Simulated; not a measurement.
# An interface of SrTiO3 on Si, part 2 of 2

The task, for Si: build the interface, and read its line-up and energy.

DFT PBE, scalar-relativistic, plane waves, PAW.

## Step 4: The substrate alone at its places in the stack

File input.yaml:

```yaml
crystal:
  lattice:
    - [3.8677060746, 0.0, 0.0]
    - [0.0, 5.469762386, 0.0]
    - [0.0, 0.0, 29.2494192284]
  atoms:
    - { symbol: Si, position: [0.5, 0.1120458028, 0.2358054204] }
    - { symbol: Si, position: [0.0, 0.9203920692, 0.2648893698] }
    - { symbol: Si, position: [0.0, 0.5800663545, 0.3119289165] }
    - { symbol: Si, position: [0.5, 0.3267643375, 0.3064559193] }
    - { symbol: Si, position: [0.5, 0.0972877837, 0.3762825788] }
    - { symbol: Si, position: [0.0, 0.8295733712, 0.3791839386] }
    - { symbol: Si, position: [0.0, 0.4428501336, 0.4687861301] }
    - { symbol: Si, position: [0.5, 0.4607049393, 0.4222397281] }
basis:
  ecutwfc: 420
kpoints:
  mp_grid: { grid: [7, 5, 1] }
hamiltonian:
  xc: pbe
scf:
  occupations: { method: gaussian, width: 0.05 }
output:
  forces: true
  stress: true
  eigenvalues: true
  write_density: true
  write_potential: true
  elf: true
  volumetric_format: npy
efield:
  axis: 3
  dipole_correction: true
  ramp_width: 0.04
```

Run with:

```
$ dft run input.yaml --threads 4 --pin off --max-ram 10240MiB --backend cpu --events-out ev --progress --plain --runs-dir out
```

Output (excerpt; [...] marks lines left out):

```text
[...]
WARN: The output density's exchange-correlation potential varies sharply where the density is thin. Do not read a vacuum level from v_tot or v_xc, or from such a field of the output density. On a cell that repeats whose density bears no net charge and no dipole along the vacuum's axis use [...]
SCF converged after 8 iterations
Free energy (F): -5081.420706 eV
[...]
E sigma→0 (E₀):  -5081.417972 eV
Entropy (-TS):   -0.005468 eV (-0.683 meV/atom)
Fermi energy:    -1.940248 eV
Dipole field:    D = 0.008669 V/Å  (p = 0.029644 e·Å, saw-weighted, corrected)
Work function:   Φ+ = 4.7280 eV   Φ− = 4.9815 eV
Levels:          The Fermi level and band energies are counted from a zero that moves with the ramp; work functions are not
[...]
--- Forces (eV/Å), atoms counted from 1 ---
  atom   1  Si     0.00000000    -0.07876596    -0.03681215
  atom   2  Si     0.00000000     0.30127941    -0.09544865
  atom   3  Si     0.00000000    -0.22327157     0.36158775
  atom   4  Si     0.00000000     0.01186090    -0.09339970
  atom   5  Si     0.00000000    -0.13457629     0.13685121
  atom   6  Si     0.00000000    -0.06852740     0.15118538
  atom   7  Si     0.00000000     0.39404225    -0.51544014
  atom   8  Si     0.00000000    -0.20204090     0.09149453
[...]
--- Stress (GPa, compression-positive) ---
       -1.077193       0.000000       0.000000
        0.000000      -0.795929       0.136403
        0.000000       0.136403      -0.333115
  P = ⅓ Tr σ = -0.7354 GPa (-7.354 kbar)
--- Band table (eV; the first three rows and the last of 12) ---
  k-point 0: bands = ["-13.4906", "-12.2118", "-10.7908", "-9.8324", "-9.1985", "-7.1866", "-6.6015", "-5.4145", "-4.7843", "-4.5230", "-4.1858", "-3.6593", "-2.8273", "-2.6480", "-2.0111", "-1.9715", "-1.3253", "-1.0452", "-0.4882", "-0.2427", "0.5683", "0.9106", "1.0482", "1.0566"]
[...]
```

Wall time 9.1 s (4 threads of Intel Xeon Platinum 8259CL at 2.50GHz (Skylake/Cascade Lake), shared host); peak memory 0.88 GiB.

This gives work function 4.73 eV (top face), 4.98 eV (bottom face); dipole along +c 0.030 e·Å per cell.

## Step 5: The film alone at its places in the stack

File input.yaml:

```yaml
crystal:
  lattice:
    - [3.8677060746, 0.0, 0.0]
    - [0.0, 5.469762386, 0.0]
    - [0.0, 0.0, 29.2494192284]
  atoms:
    - { symbol: O, position: [0.0, 0.679113397, 0.5068953129] }
    - { symbol: O, position: [0.0, 0.2224027, 0.5098483143] }
    - { symbol: Sr, position: [0.5, 0.4419558757, 0.5563358493] }
    - { symbol: Ti, position: [0.0, -0.0608796733, 0.5488110823] }
    - { symbol: O, position: [0.5, -0.0490937834, 0.5570004015] }
    - { symbol: O, position: [0.0, 0.190470807, 0.6064618892] }
    - { symbol: O, position: [0.0, 0.6946476442, 0.60327807] }
    - { symbol: Sr, position: [0.5, -0.0590909429, 0.6434308953] }
    - { symbol: Ti, position: [0.0, 0.4426562262, 0.6492278268] }
    - { symbol: O, position: [0.5, 0.4566259114, 0.6546915948] }
    - { symbol: O, position: [0.0, 0.7032485475, 0.7058776712] }
    - { symbol: O, position: [0.0, 0.2080084784, 0.7064058401] }
    - { symbol: Sr, position: [0.5, 0.4508545006, 0.7402154798] }
    - { symbol: Ti, position: [0.0, -0.048344273, 0.7474957705] }
    - { symbol: O, position: [0.5, -0.0422018568, 0.7645051906] }
basis:
  ecutwfc: 420
kpoints:
  mp_grid: { grid: [7, 5, 1] }
hamiltonian:
  xc: pbe
scf:
  occupations: { method: gaussian, width: 0.05 }
output:
  forces: true
  stress: true
  eigenvalues: true
  write_density: true
  write_potential: true
  elf: true
  volumetric_format: npy
efield:
  axis: 3
  dipole_correction: true
  ramp_width: 0.04
```

Run with:

```
$ dft run input.yaml --threads 4 --pin off --max-ram 10240MiB --backend cpu --events-out ev --progress --plain --runs-dir out
```

Output (excerpt; [...] marks lines left out):

```text
Warning: RAYON_NUM_THREADS=4 ignored (pool sized by the plan → 4); use --threads N
[...]
[... 5 set-up lines as earlier in the session ...]
[...]
Crystal: 15 atoms, lattice volume = 618.784 Å³
Basis set: ecut = 420 eV, 12147 PW (Γ), exchange–correlation on 54×80×400 points (8 copies of the dense FFT grid, shifted against one another)
Bands: 75, of which v1, the nominal top of the filled ones, is band 60 counted from 1 (59 counted from 0)
[... 2 set-up lines as earlier in the session ...]
k-points: 12 of 35 (time reversal used)
[...]
WARN: The output density's exchange-correlation potential varies sharply where the density is thin. Do not read a vacuum level from v_tot or v_xc, or from such a field of the output density. On a cell that repeats whose density bears no net charge and no dipole along the vacuum's axis use [...]
SCF converged after 21 iterations
Free energy (F): -23255.784089 eV
[...]
E sigma→0 (E₀):  -23255.775169 eV
Entropy (-TS):   -0.017841 eV (-1.189 meV/atom)
Fermi energy:    -0.662307 eV
Dipole field:    D = 0.207180 V/Å  (p = 0.708476 e·Å, saw-weighted, corrected)
Work function:   Φ+ = 2.6708 eV   Φ− = 8.7307 eV
Levels:          The Fermi level and band energies are counted from a zero that moves with the ramp; work functions are not
[...]
--- Forces (eV/Å), atoms counted from 1 ---
  atom   1  O      0.00000000     1.09491283     1.72722458
  atom   2  O      0.00000000    -1.12953611     1.56775922
  atom   3  Sr     0.00000000    -0.05525012    -2.69076649
  atom   4  Ti     0.00000000     0.28722982    -4.09338906
  atom   5  O      0.00000000    -0.13242941     1.55880991
  atom   6  O      0.00000000     1.03630277     2.04840037
  atom   7  O      0.00000000    -1.15182666     2.33796589
  atom   8  Sr     0.00000000     0.02545935    -1.08251449
[...]
--- Stress (GPa, compression-positive) ---
        0.701595       0.000000       0.000000
        0.000000       0.145182      -0.019825
        0.000000      -0.019825      -0.797665
  P = ⅓ Tr σ = 0.0164 GPa (0.164 kbar)
--- Band table (eV; the first three rows and the last of 12) ---
[...]
```

It took 41 s on 4 threads of Intel Xeon Platinum 8259CL at 2.50GHz (Skylake/Cascade Lake), shared host; peak memory 1.5 GiB.

This gives work function 2.67 eV (top face), 8.73 eV (bottom face); dipole along +c 0.708 e·Å per cell.

## Step 6: What the interface gives

| quantity | value |
| --- | --- |
| distance across the interface | 1.11 Å |
| slope of the mean potential in base and film | -0.526, +0.155 eV/Å |
| excess energy, interface and two free faces | 4.54 J/m² |
| work of separation, rigid parts | 5.01 J/m² |
| gap of the stack on the mesh | 0.03 eV |

## Step 7: Results

What follows sums up all 2 parts.

| quantity | value |
| --- | --- |
| excess energy, interface and two free faces (shift (0.5, 0.5)) | 4.54 J/m² |
| work of separation, rigid parts (shift (0.5, 0.5)) | 5.01 J/m² |
| gap of the stack on the mesh (shift (0.5, 0.5)) | 0.03 eV |

**Reading.** The running mean of the potential is not flat in the middle of the layers, so no offset or barrier is read from so thin a stack. Against the base's bulk and the strained film's bulk the cell costs 4.54 J/m² for the interface and two free faces. Pulling the frozen parts apart takes 5.01 J/m². In some runs the vacuum holds more charge than the dipole correction wants, so vacuum levels can be off. A small gap on a finite set of k points may hide a crossing between them. The final runs have no spin polarisation, so no magnetic state was tried and one may lie lower.
